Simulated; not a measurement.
# Ag2CO3: one candidate structure, part 2 of 3

Where does Ag2CO3 go from the start given, structure reported for this formula (P2_1/m, No. 11)?

DFT PBE, scalar-relativistic, plane waves, PAW. Earlier steps stand in the parts before.

**3. Rough relaxation on the coarse mesh**

The input, input.yaml:

```yaml
crystal:
  lattice:
    - [3.2550044514, 0.0, 0.0]
    - [0.0, 9.553, 0.0]
    - [-0.1659515887, 0.0, 4.8491611718]
  atoms:
    - { symbol: Ag, position: [0.2191, 0.9219, 0.2109] }
    - { symbol: Ag, position: [0.7809, 0.4219, 0.7891] }
    - { symbol: Ag, position: [0.7809, 0.0781, 0.7891] }
    - { symbol: Ag, position: [0.2191, 0.5781, 0.2109] }
    - { symbol: C, position: [0.261, 0.25, 0.27] }
    - { symbol: C, position: [0.739, 0.75, 0.73] }
    - { symbol: O, position: [0.889, 0.75, 0.982] }
    - { symbol: O, position: [0.111, 0.25, 0.018] }
    - { symbol: O, position: [0.334, 0.3658, 0.39] }
    - { symbol: O, position: [0.666, 0.8658, 0.61] }
    - { symbol: O, position: [0.666, 0.6342, 0.61] }
    - { symbol: O, position: [0.334, 0.1342, 0.39] }
basis:
  ecutwfc: 420
kpoints:
  mp_grid: { grid: [6, 2, 4] }
hamiltonian:
  xc: pbe
scf:
  occupations: { method: gaussian, width: 0.1 }
  lower_state_search: "off"
output:
  forces: true
  stress: true
  eigenvalues: true
relax:
  adjacent_minimum: "off"
  f_tol: 0.04
  max_steps: 70
  cell: { stress_tol: 0.4 }
```

Launch:

```
$ dft run input.yaml --threads 1 --pin off --max-ram 2560MiB --backend cpu --events-out ev --progress --plain --runs-dir out
```

What it wrote:

```text
Warning: RAYON_NUM_THREADS=1 ignored (pool sized by the plan → 1); use --threads N
Engine: dft, aarch64-unknown-linux-gnu
Pseudopotentials: kind: paw
Pseudopotential: Ag, paw, valence charge 19, recommended cutoff 420 eV (normal), Ag.paw
Pseudopotential: C, paw, valence charge 4, recommended cutoff 420 eV (normal), C.paw
Pseudopotential: O, paw, valence charge 6, recommended cutoff 420 eV (normal), O.paw
Functional definition: PBE
  parameter kappa = 0.804
  parameter beta = 0.06672455060314922
  exchange = pbe_x(kappa = kappa, mu = beta*pi^2/3)
  correlation = pbe_c(beta = beta)
Crystal: 12 atoms, lattice volume = 150.785 Å³
Basis set: ecut = 420 eV, 2941 PW (Γ), exchange–correlation on 48×128×72 points (8 copies of the dense FFT grid, shifted against one another)
Bands: 72, of which v1, the nominal top of the filled ones, is band 60 counted from 1 (59 counted from 0)
Symmetry: 4 space group operations
Space group: P21/m (ITA 11), of the structure as read, at distance tolerance 5.3e-5 Å
k-points: 28 of 48
Non-local potential: Ag, projectors of the file, l = 0: 3, l = 1: 2, l = 2: 2, l = 3: 1
Non-local potential: C, projectors of the file, l = 0: 2, l = 1: 2, l = 2: 1
Non-local potential: O, projectors of the file, l = 0: 2, l = 1: 2, l = 2: 1
PAW form: soft (Blöchl's): semilocal exchange-correlation on the pseudo side does not see the compensation charge
PAW one-centre angular grid: Ag, 590 points (default); XC on 64 Gauss nodes
PAW one-centre angular grid: C, 110 points (default); XC on 64 Gauss nodes
PAW one-centre angular grid: O, 110 points (default); XC on 64 Gauss nodes
Initial density: superposition of atomic densities (neutral atoms: chi_scale 0, normalization atom), corrected by the library's trained network
Initial wavefunctions: pseudopotential atomic-orbital guess
Functional: x = pbe(κ = 0.804, μ = 0.2195149727645171), c = pbe(β = 0.06672455060314922)
SCF iter   1: F=—  HF=-34262.526582 eV  |F-HF|=—  |Δ(HF+E_count)|=         —  Δρ=4.14e-3  dr2=3.35e-2  ethr=1.77e-3  ⟨swp⟩=6.0  Hψ=7423  notcnv=0  defer=38
preconditioner: auto → Resta (q_TF=auto, 2.626 Å⁻¹)  ε∞=6.4  [insulator: Δε(μ)=0.683 eV  Ē_g=12.236 eV  σ=0.100 eV  W_gap=1.00  n_scr=44 (ndim 8)  ℏωp=28.4 eV  f_vac=0.034  D(μ)=0.00/eV (n_scr^D=0)  ε∞_Penn≈6.4]
SCF iter   2: F=—  HF=-34262.523718 eV  |F-HF|=—  |Δ(HF+E_count)|=   2.86e-3  Δρ=1.91e-3  dr2=7.74e-3  ethr=2.80e-5  ⟨swp⟩=2.3  Hψ=3242  notcnv=0  defer=49
SCF iter   3: F=—  HF=-34262.522634 eV  |F-HF|=—  |Δ(HF+E_count)|=   1.08e-3  Δρ=7.53e-4  dr2=1.20e-3  ethr=6.45e-6  ⟨swp⟩=2.0  Hψ=2949  notcnv=0  defer=49
SCF iter   4: F=—  HF=-34262.522425 eV  |F-HF|=—  |Δ(HF+E_count)|=   2.09e-4  Δρ=3.32e-4  dr2=1.77e-4  ethr=1.00e-6  ⟨swp⟩=2.0  Hψ=3117  notcnv=0  defer=49
SCF iter   5: F=—  HF=-34262.522393 eV  |F-HF|=—  |Δ(HF+E_count)|=   3.17e-5  Δρ=1.59e-4  dr2=3.81e-5  ethr=1.47e-7  ⟨swp⟩=2.0  Hψ=3117  notcnv=0  defer=49
SCF iter   6: F=—  HF=-34262.522159 eV  |F-HF|=—  |Δ(HF+E_count)|=   2.34e-4  Δρ=5.58e-5  dr2=3.70e-6  ethr=3.18e-8  ⟨swp⟩=2.0  Hψ=3116  notcnv=0  defer=49
SCF iter   7: F=—  HF=-34262.522161 eV  |F-HF|=—  |Δ(HF+E_count)|=   2.03e-6  Δρ=1.67e-5  dr2=4.88e-7  ethr=3.08e-9  ⟨swp⟩=2.0  Hψ=3017  notcnv=0  defer=49
SCF iter   8: F=-34262.522161 eV  HF=-34262.522161 eV  |F-HF|=2.08e-8  |Δ(HF+E_count)|=   2.11e-7  Δρ=5.40e-6  dr2=3.80e-8  ethr=8.33e-11  ⟨swp⟩=11.4  Hψ=8333  notcnv=0
SCF 1 converged in 8 iterations: F = -34262.522161 eV  dr2 = 3.80e-8
relax step   1: F+E_penalty+E_count = -34262.52216128 eV  Δ(F+E_penalty+E_count) = +0.000e0 eV  max|allowed force component| = 8.708e-1 eV/Å  Δτ_max = 0.0000 Å  P = +5.520 GPa  Ω = 150.785 Å³  (8 SCF iters, dr2 threshold 1.00e-7 eV, accepted)
Crystal: 12 atoms, lattice volume = 160.852 Å³
Basis set: ecut = 420 eV, 3169 PW (Γ), exchange–correlation on 48×128×72 points (8 copies of the dense FFT grid, shifted against one another)
Initial density: handed on by an earlier stage of this run
Initial wavefunctions: those handed on with the density
iter 1 solved again at ethr=1.12e-4 eV; its pass at ethr=3.10e-3 eV (dr2=1.34e-1 eV) is discarded
SCF iter   1: F=—  HF=-34262.681366 eV  |F-HF|=—  |Δ(HF+E_count)|=         —  Δρ=1.18e-2  dr2=1.35e-1  ethr=1.12e-4  ⟨swp⟩=2.2  Hψ=9822  notcnv=0
preconditioner: auto → Resta (q_TF=auto, 2.598 Å⁻¹)  ε∞=6.3  [insulator: Δε(μ)=0.510 eV  Ē_g=11.887 eV  σ=0.100 eV  W_gap=1.00  n_scr=50 (ndim 8)  ℏωp=27.5 eV  f_vac=0.073  D(μ)=0.00/eV (n_scr^D=0)  ε∞_Penn≈6.3]
SCF iter   2: F=—  HF=-34262.660976 eV  |F-HF|=—  |Δ(HF+E_count)|=   2.04e-2  Δρ=6.07e-3  dr2=3.31e-2  ethr=1.12e-4  ⟨swp⟩=2.0  Hψ=3042  notcnv=0
SCF iter   3: F=—  HF=-34262.658175 eV  |F-HF|=—  |Δ(HF+E_count)|=   2.80e-3  Δρ=1.77e-3  dr2=5.78e-3  ethr=2.76e-5  ⟨swp⟩=2.3  Hψ=3082  notcnv=0
SCF iter   4: F=—  HF=-34262.657754 eV  |F-HF|=—  |Δ(HF+E_count)|=   4.21e-4  Δρ=7.40e-4  dr2=1.19e-3  ethr=4.82e-6  ⟨swp⟩=2.0  Hψ=3226  notcnv=0
SCF iter   5: F=—  HF=-34262.657594 eV  |F-HF|=—  |Δ(HF+E_count)|=   1.60e-4  Δρ=4.80e-4  dr2=3.49e-4  ethr=9.93e-7  ⟨swp⟩=2.0  Hψ=3237  notcnv=0
SCF iter   6: F=—  HF=-34262.657577 eV  |F-HF|=—  |Δ(HF+E_count)|=   1.67e-5  Δρ=1.26e-4  dr2=2.52e-5  ethr=2.91e-7  ⟨swp⟩=2.0  Hψ=3135  notcnv=0
SCF iter   7: F=—  HF=-34262.657595 eV  |F-HF|=—  |Δ(HF+E_count)|=   1.73e-5  Δρ=4.81e-5  dr2=2.83e-6  ethr=2.10e-8  ⟨swp⟩=2.0  Hψ=3181  notcnv=0
SCF iter   8: F=-34262.657595 eV  HF=-34262.657595 eV  |F-HF|=1.38e-7  |Δ(HF+E_count)|=   3.88e-7  Δρ=1.77e-5  dr2=4.78e-7  ethr=1.00e-9  ⟨swp⟩=6.6  Hψ=8152  notcnv=0
SCF 2 converged in 8 iterations: F = -34262.657595 eV  dr2 = 4.78e-7
relax step   2: F+E_penalty+E_count = -34262.65759514 eV  Δ(F+E_penalty+E_count) = -1.354e-1 eV  max|allowed force component| = 5.286e-1 eV/Å  Δτ_max = 0.0811 Å  P = +0.029 GPa  Ω = 160.852 Å³  energy of the carried Pulay correction = -3.478e-2 eV  (8 SCF iters, dr2 threshold 1.20e-6 eV, accepted)
Crystal: 12 atoms, lattice volume = 161.141 Å³
Basis set: ecut = 420 eV, 3173 PW (Γ), exchange–correlation on 48×128×72 points (8 copies of the dense FFT grid, shifted against one another)
iter 1 solved again at ethr=5.96e-5 eV; its pass at ethr=3.10e-3 eV (dr2=7.15e-2 eV) is discarded
SCF iter   1: F=—  HF=-34262.655251 eV  |F-HF|=—  |Δ(HF+E_count)|=         —  Δρ=7.94e-3  dr2=7.23e-2  ethr=5.96e-5  ⟨swp⟩=2.1  Hψ=9580  notcnv=0
preconditioner: auto → Resta (q_TF=auto, 2.597 Å⁻¹)  ε∞=6.3  [insulator: Δε(μ)=0.425 eV  Ē_g=11.880 eV  σ=0.100 eV  W_gap=1.00  n_scr=50 (ndim 8)  ℏωp=27.4 eV  f_vac=0.065  D(μ)=0.01/eV (n_scr^D=0)  ε∞_Penn≈6.3]
SCF iter   2: F=—  HF=-34262.640380 eV  |F-HF|=—  |Δ(HF+E_count)|=   1.49e-2  Δρ=3.97e-3  dr2=1.64e-2  ethr=5.96e-5  ⟨swp⟩=2.3  Hψ=2987  notcnv=0
SCF iter   3: F=—  HF=-34262.636805 eV  |F-HF|=—  |Δ(HF+E_count)|=   3.58e-3  Δρ=1.04e-3  dr2=1.33e-3  ethr=1.37e-5  ⟨swp⟩=2.0  Hψ=3051  notcnv=0
SCF iter   4: F=—  HF=-34262.636607 eV  |F-HF|=—  |Δ(HF+E_count)|=   1.97e-4  Δρ=3.53e-4  dr2=1.88e-4  ethr=1.11e-6  ⟨swp⟩=2.0  Hψ=3244  notcnv=0
SCF iter   5: F=—  HF=-34262.636658 eV  |F-HF|=—  |Δ(HF+E_count)|=   5.04e-5  Δρ=1.75e-4  dr2=4.33e-5  ethr=1.57e-7  ⟨swp⟩=2.0  Hψ=3192  notcnv=0
SCF iter   6: F=—  HF=-34262.636656 eV  |F-HF|=—  |Δ(HF+E_count)|=   1.81e-6  Δρ=6.32e-5  dr2=6.65e-6  ethr=3.61e-8  ⟨swp⟩=2.0  Hψ=3137  notcnv=0
SCF iter   7: F=—  HF=-34262.636659 eV  |F-HF|=—  |Δ(HF+E_count)|=   3.56e-6  Δρ=3.80e-5  dr2=1.93e-6  ethr=1.00e-9  ⟨swp⟩=7.8  Hψ=8560  notcnv=0
SCF iter   8: F=-34262.636659 eV  HF=-34262.636659 eV  |F-HF|=8.24e-8  |Δ(HF+E_count)|=   4.59e-8  Δρ=7.34e-6  dr2=1.05e-7  ethr=1.00e-9  ⟨swp⟩=5.0  Hψ=7575  notcnv=0
SCF 3 converged in 8 iterations: F = -34262.636659 eV  dr2 = 1.05e-7
relax step   3: F+E_penalty+E_count = -34262.63665948 eV  Δ(F+E_penalty+E_count) = +2.094e-2 eV  max|allowed force component| = 1.063e0 eV/Å  Δτ_max = 0.0660 Å  P = -1.212 GPa  Ω = 161.141 Å³  energy of the carried Pulay correction = -3.575e-2 eV  (8 SCF iters, dr2 threshold 1.20e-6 eV, rejected (line search))
[... from here on, the SCF cycles and remarks between the steps are left out ...]
relax step   4: F+E_penalty+E_count = -34262.69127592 eV  Δ(F+E_penalty+E_count) = -3.368e-2 eV  max|allowed force component| = 2.630e-1 eV/Å  Δτ_max = 0.0321 Å  P = -0.278 GPa  Ω = 160.058 Å³  energy of the carried Pulay correction = -3.212e-2 eV  (9 SCF iters, accepted)
relax step   5: F+E_penalty+E_count = -34262.71846377 eV  Δ(F+E_penalty+E_count) = -2.719e-2 eV  max|allowed force component| = 1.406e-1 eV/Å  Δτ_max = 0.1000 Å  P = -0.261 GPa  Ω = 159.737 Å³  energy of the carried Pulay correction = -3.104e-2 eV  (7 SCF iters, dr2 threshold 1.20e-6 eV, accepted)
relax step   6: F+E_penalty+E_count = -34262.73171819 eV  Δ(F+E_penalty+E_count) = -1.325e-2 eV  max|allowed force component| = 1.025e-1 eV/Å  Δτ_max = 0.1449 Å  P = +0.317 GPa  Ω = 159.808 Å³  energy of the carried Pulay correction = -3.128e-2 eV  (8 SCF iters, dr2 threshold 1.20e-6 eV, accepted)
relax step   7: F+E_penalty+E_count = -34262.73366340 eV  Δ(F+E_penalty+E_count) = -1.945e-3 eV  max|allowed force component| = 4.876e-2 eV/Å  Δτ_max = 0.0186 Å  P = +0.182 GPa  Ω = 159.841 Å³  energy of the carried Pulay correction = -3.139e-2 eV  (5 SCF iters, dr2 threshold 1.20e-6 eV, accepted)
relax step   8: F+E_penalty+E_count = -34262.73667735 eV  Δ(F+E_penalty+E_count) = -3.014e-3 eV  max|allowed force component| = 3.062e-2 eV/Å  Δτ_max = 0.0140 Å  P = -0.085 GPa  Ω = 159.710 Å³  energy of the carried Pulay correction = -3.095e-2 eV  (6 SCF iters, dr2 threshold 9.18e-7 eV, accepted)
relax step   9: F+E_penalty+E_count = -34262.79064941 eV  Δ(F+E_penalty+E_count) = -5.397e-2 eV  max|allowed force component| = 3.066e-2 eV/Å  Δτ_max = 0.0000 Å  P = +0.390 GPa  Ω = 159.710 Å³  stress off target by 9.33e-1 GPa  SCF on the basis re-selected at this cell (its energy is not comparable with the rows above)  (6 SCF iters)
relax step  10: F+E_penalty+E_count = -34262.79289534 eV  Δ(F+E_penalty+E_count) = -2.246e-3 eV  max|allowed force component| = 2.397e-2 eV/Å  Δτ_max = 0.0223 Å  P = +0.191 GPa  Ω = 161.489 Å³  energy of the carried Pulay correction = -7.254e-3 eV  (7 SCF iters, dr2 threshold 1.20e-6 eV, accepted)
relax step  11: F+E_penalty+E_count = -34262.78978785 eV  Δ(F+E_penalty+E_count) = +3.107e-3 eV  max|allowed force component| = 1.505e-2 eV/Å  Δτ_max = 0.0190 Å  P = -0.036 GPa  Ω = 163.140 Å³  energy of the carried Pulay correction = -1.400e-2 eV  (7 SCF iters, dr2 threshold 5.59e-7 eV, accepted)
iter 1 solved again at ethr=8.29e-8 eV; its pass at ethr=3.10e-3 eV (dr2=9.95e-5 eV) is discarded
SCF iter   1: F=—  HF=-34262.806701 eV  |F-HF|=—  |Δ(HF+E_count)|=         —  Δρ=2.90e-4  dr2=1.65e-5  ethr=8.29e-8  ⟨swp⟩=3.6  Hψ=12949  notcnv=0
preconditioner: auto → Resta (q_TF=auto, 2.592 Å⁻¹)  ε∞=6.2  [insulator: Δε(μ)=0.485 eV  Ē_g=11.934 eV  σ=0.100 eV  W_gap=1.00  n_scr=50 (ndim 8)  ℏωp=27.3 eV  f_vac=0.081  D(μ)=0.00/eV (n_scr^D=0)  ε∞_Penn≈6.2]
SCF iter   2: F=—  HF=-34262.807059 eV  |F-HF|=—  |Δ(HF+E_count)|=   3.58e-4  Δρ=1.46e-4  dr2=4.50e-6  ethr=1.38e-8  ⟨swp⟩=2.2  Hψ=3216  notcnv=0
SCF iter   3: F=—  HF=-34262.807179 eV  |F-HF|=—  |Δ(HF+E_count)|=   1.20e-4  Δρ=3.40e-5  dr2=4.53e-7  ethr=3.75e-9  ⟨swp⟩=2.0  Hψ=3167  notcnv=0
SCF iter   4: F=-34262.807182 eV  HF=-34262.807182 eV  |F-HF|=8.09e-9  |Δ(HF+E_count)|=   2.97e-6  Δρ=3.31e-6  dr2=7.38e-9  ethr=6.40e-12  ⟨swp⟩=6.0  Hψ=9502  notcnv=0
SCF 12 converged in 4 iterations: F = -34262.807182 eV  dr2 = 7.38e-9
relax step  12: F+E_penalty+E_count = -34262.80718212 eV  Δ(F+E_penalty+E_count) = -1.739e-2 eV  max|allowed force component| = 1.409e-2 eV/Å  Δτ_max = 0.0000 Å  P = +0.032 GPa  Ω = 163.140 Å³  stress off target by 2.71e-1 GPa  SCF on the basis re-selected at this cell (its energy is not comparable with the rows above)  (4 SCF iters)
basis re-selected at this cell: Δ(F+E_penalty+E_count) = -1.739e-2 eV, ΔP = +0.068 GPa vs the last step (what re-selecting the basis moved, of the pressure what is left beyond the Pulay correction that the steps carried, after the strain that the cell walked since its last selection, with what the two solves' SCF thresholds leave and, on support functions, any second-order correction that the steps lacked; it is no measure of the basis error at this ecutwfc). This SCF's stress stands 2.71e-1 GPa from its target on what of the cell is left free (relax.cell.stress_tol is 4.00e-1 GPa) and its largest allowed force component is 1.41e-2 eV/Å (relax.f_tol is 4.00e-2 eV/Å): within both
SCF converged after 4 iterations
Free energy (F): -34262.807182 eV
Harris-Foulkes:  -34262.807182 eV  (|F-HF|=8.09e-9)
Internal energy: -34262.807175 eV  (E = F + TS)
E sigma→0 (E₀):  -34262.807178 eV
Entropy (-TS):   -0.000007 eV (-0.001 meV/atom)
Fermi energy:    8.832088 eV
--- Per-component energies (eV) ---
  E_band       = -1546.903527
  E_kinetic    = 3337.659526
  E_local      = -14195.105616  (includes V_loc(G=0)·N_el)
  E_nonlocal   = 676.100498
  E_hartree    = 6064.934283
  E_xc         = -1265.423378
  E_vxc        = -1605.974238  (∫ρ·V_xc dr)
  E_paw        = -16765.881815  (= ΣΔE_a)
  E_vpaw       = -1889.470470  (= ΣTr[D̂ρ^β])
  E_aug_tail   = 0.015894  (compensation charges beyond the density's cutoff)
  E_ewald      = -12115.106566
  E_smearing   = -0.000007  (= −TS)
  E_closure    = -0.000000  (closes the sum)
  Σ components = -34262.807182   (vs F -34262.807182, Δ=0.00e0)
--- Forces (eV/Å), atoms counted from 1 ---
  atom   1  Ag    -0.00287665    -0.00004894     0.01218007
  atom   2  Ag     0.00287665    -0.00004894    -0.01218007
  atom   3  Ag     0.00287665     0.00004894    -0.01218007
  atom   4  Ag    -0.00287665     0.00004894     0.01218007
  atom   5  C     -0.01394228     0.00000000    -0.00791041
  atom   6  C      0.01394228    -0.00000000     0.00791041
  atom   7  O      0.00545292     0.00000000     0.01409148
  atom   8  O     -0.00545292    -0.00000000    -0.01409148
  atom   9  O      0.00929926     0.00250187     0.00691667
  atom  10  O     -0.00929926     0.00250187    -0.00691667
  atom  11  O     -0.00929926    -0.00250187    -0.00691667
  atom  12  O      0.00929926    -0.00250187     0.00691667
  max |Σ_I F_I| component: 3.47e-18 eV/Å
--- Stress (GPa, compression-positive) ---
        0.094809      -0.000000      -0.166289
       -0.000000      -0.114570       0.000000
       -0.166294       0.000000       0.114296
  P = ⅓ Tr σ = 0.0315 GPa (0.315 kbar)
--- Band table (eV; the first three rows and the last of 28) ---
  k-point 0: bands = ["-81.9698", "-81.9697", "-81.9633", "-81.9632", "-45.5106", "-45.5091", "-45.5045", "-45.5040", "-45.5005", "-45.4995", "-45.4873", "-45.4846", "-45.4812", "-45.4788", "-45.4314", "-45.4307", "-14.4855", "-14.4438", "-11.4113", "-11.3997", "-11.3827", "-11.3341", "-1.3179", "-0.5986", "0.4460", "0.7382", "0.8244", "1.1430", "2.4268", "2.4940", "3.1568", "3.8795", "4.0029", "4.3367", "4.6682", "4.6852", "4.7326", "4.8558", "5.0035", "5.0320", "5.2138", "5.4090", "5.4940", "5.5374", "5.7038", "5.7755", "5.7927", "5.8206", "5.8606", "6.1426", "6.2027", "6.2093", "6.3567", "6.5040", "6.5225", "6.7190", "6.9218", "7.1578", "7.2698", "7.5369", "9.0724", "10.9591", "11.3566", "13.1225", "13.2459", "13.9082", "14.6265", "15.8307", "15.9932", "16.4287", "17.6903", "17.9552"]
  k-point 1: bands = ["-81.9698", "-81.9697", "-81.9634", "-81.9632", "-45.5106", "-45.5091", "-45.5042", "-45.5037", "-45.5006", "-45.4996", "-45.4884", "-45.4858", "-45.4795", "-45.4772", "-45.4320", "-45.4313", "-14.4702", "-14.4406", "-11.4325", "-11.4045", "-11.3902", "-11.3353", "-1.1663", "-0.6302", "0.3246", "0.6281", "0.9434", "1.2245", "2.3477", "2.3875", "3.2601", "4.0476", "4.0492", "4.1529", "4.4218", "4.6579", "4.7511", "4.9397", "4.9810", "5.0796", "5.3200", "5.3516", "5.5556", "5.6420", "5.6480", "5.7365", "5.7450", "5.8599", "6.0375", "6.0621", "6.0906", "6.1989", "6.2143", "6.3908", "6.6448", "6.6634", "6.7556", "7.1147", "7.1627", "8.1966", "9.4219", "10.9602", "11.9449", "12.9377", "13.1424", "13.2475", "13.4208", "15.4217", "16.1295", "16.5127", "18.1385", "18.3124"]
  k-point 2: bands = ["-81.9697", "-81.9696", "-81.9634", "-81.9633", "-45.5106", "-45.5091", "-45.5039", "-45.5034", "-45.5008", "-45.4997", "-45.4893", "-45.4868", "-45.4782", "-45.4759", "-45.4327", "-45.4319", "-14.4476", "-14.4446", "-11.4601", "-11.4030", "-11.3971", "-11.3370", "-0.8471", "-0.8430", "0.2930", "0.5066", "1.0850", "1.2147", "2.2563", "2.2897", "3.3884", "3.8545", "4.0883", "4.2619", "4.4401", "4.8628", "4.8701", "4.8910", "5.0073", "5.1415", "5.2116", "5.3106", "5.3284", "5.3854", "5.7141", "5.7672", "5.8148", "5.8488", "5.9917", "6.0051", "6.1062", "6.1801", "6.1981", "6.2574", "6.6018", "6.6225", "6.9060", "7.1539", "7.2083", "8.5875", "9.9895", "11.0017", "11.6592", "12.5777", "13.0601", "13.2282", "13.8251", "13.9966", "16.2019", "16.4687", "17.2026", "17.9704"]
  k-point 27: bands = ["-81.9683", "-81.9683", "-81.9637", "-81.9637", "-45.5239", "-45.5239", "-45.5147", "-45.5147", "-45.4960", "-45.4960", "-45.4849", "-45.4849", "-45.4787", "-45.4787", "-45.4344", "-45.4344", "-14.3150", "-14.3150", "-11.3974", "-11.3974", "-11.2946", "-11.2946", "-0.8812", "-0.8812", "0.6356", "0.6356", "1.0396", "1.0396", "1.1719", "1.1719", "3.6234", "3.6234", "4.0743", "4.0743", "4.5219", "4.5219", "4.8314", "4.8314", "5.1199", "5.1199", "5.2841", "5.2841", "5.4276", "5.4276", "5.6567", "5.6567", "5.7759", "5.7759", "6.3650", "6.3650", "6.4341", "6.4341", "6.5088", "6.5088", "6.7280", "6.7280", "7.1883", "7.1883", "7.7023", "7.7023", "11.5490", "11.5490", "12.6770", "12.6770", "13.5433", "13.5433", "14.2700", "14.2700", "15.1915", "15.1915", "17.8891", "17.8891"]
--- Relaxed structure (10 steps of the walk, 9 accepted, 2 SCFs on fresh bases) ---
  F+E_penalty+E_count = -34262.80718212 eV   max|allowed force component| = 1.409e-2 eV/Å   (the final SCF, on the basis selected at the relaxed cell)
  cell:  # Å, volume = 163.1398 Å³
    - [3.356424542423097, -7.609097021487042e-18, -0.15034475698792943]
    - [-2.2331675710919957e-17, 9.754145852820518, -4.4663351421839915e-17]
    - [-0.3950992885995036, -2.228345152880603e-17, 5.000731882820164]
  atoms:
    - { symbol: Ag, position: [0.24117454047606254, 0.9310875186477486, 0.19961379411750832] }
    - { symbol: Ag, position: [0.7588254595239375, 0.4310875186477487, 0.8003862058824919] }
    - { symbol: Ag, position: [0.7588254595239377, 0.0689124813522513, 0.8003862058824919] }
    - { symbol: Ag, position: [0.24117454047606254, 0.568912481352251, 0.19961379411750832] }
    - { symbol: C, position: [0.18663708694674846, 0.25, 0.28134507007124543] }
    - { symbol: C, position: [0.8133629130532516, 0.7499999999999999, 0.7186549299287549] }
    - { symbol: O, position: [1.0108132288737801, 0.7499999999999999, 0.9604141572985234] }
    - { symbol: O, position: [-0.010813228873779985, 0.25, 0.039585842701477095] }
    - { symbol: O, position: [0.282859006603992, 0.3645880879493564, 0.40138978730282304] }
    - { symbol: O, position: [0.7171409933960082, 0.8645880879493564, 0.5986102126971771] }
    - { symbol: O, position: [0.7171409933960082, 0.6354119120506435, 0.5986102126971771] }
    - { symbol: O, position: [0.282859006603992, 0.13541191205064354, 0.4013897873028231] }
```

Run time: 4 min. Hardware: 1 thread of Arm Neoverse V2, shared host; peak memory 0.55 GiB.

The steps of the relaxation:

```
step  E - E(step 1) (eV/cell)  largest force component (eV/Å)  pressure (GPa)  volume (Å³)
   1                   0.0000                          0.8708            5.52       150.78
   2                  -0.1354                          0.5286            0.03       160.85
   3                  -0.1145                          1.0633           -1.21       161.14
   4                  -0.1691                          0.2630           -0.28       160.06
   5                  -0.1963                          0.1406           -0.26       159.74
   6                  -0.2096                          0.1025            0.32       159.81
   7                  -0.2115                          0.0488            0.18       159.84
   8                  -0.2145                          0.0306           -0.08       159.71
   9                  -0.2685                          0.0307            0.39       159.71
  10                  -0.2707                          0.0240            0.19       161.49
  11                  -0.2676                          0.0151           -0.04       163.14
  12                  -0.2850                          0.0141            0.03       163.14
```

Step 1 is the start. Steps 9, 12 each repeat the geometry before them on a plane-wave basis chosen anew, so the energy can jump there without any move. Step 3 was tried and not accepted. The walk judges its steps with a correction for the finite basis (Pulay term) that this column leaves out, so accepted steps can climb here and lower ones be refused.

|  | before | after | change |
| --- | --- | --- | --- |
| a (Å) | 3.255 | 3.360 | +3.2 % |
| b (Å) | 9.553 | 9.754 | +2.1 % |
| c (Å) | 4.852 | 5.016 | +3.4 % |
| β (°) | 91.96 | 97.08 | +5.6 % |
| volume (Å³/atom) | 12.57 | 13.59 | +8.2 % |
| shortest distance (Å) | 1.269 | 1.292 | +1.8 % |
| space group (0.01 Å) | P2_1/m | P2_1/m | same |

Forces and stress were held to the start's 4 operations: a distortion of lower symmetry was not tested.

(Continued in part 3 of 3.)
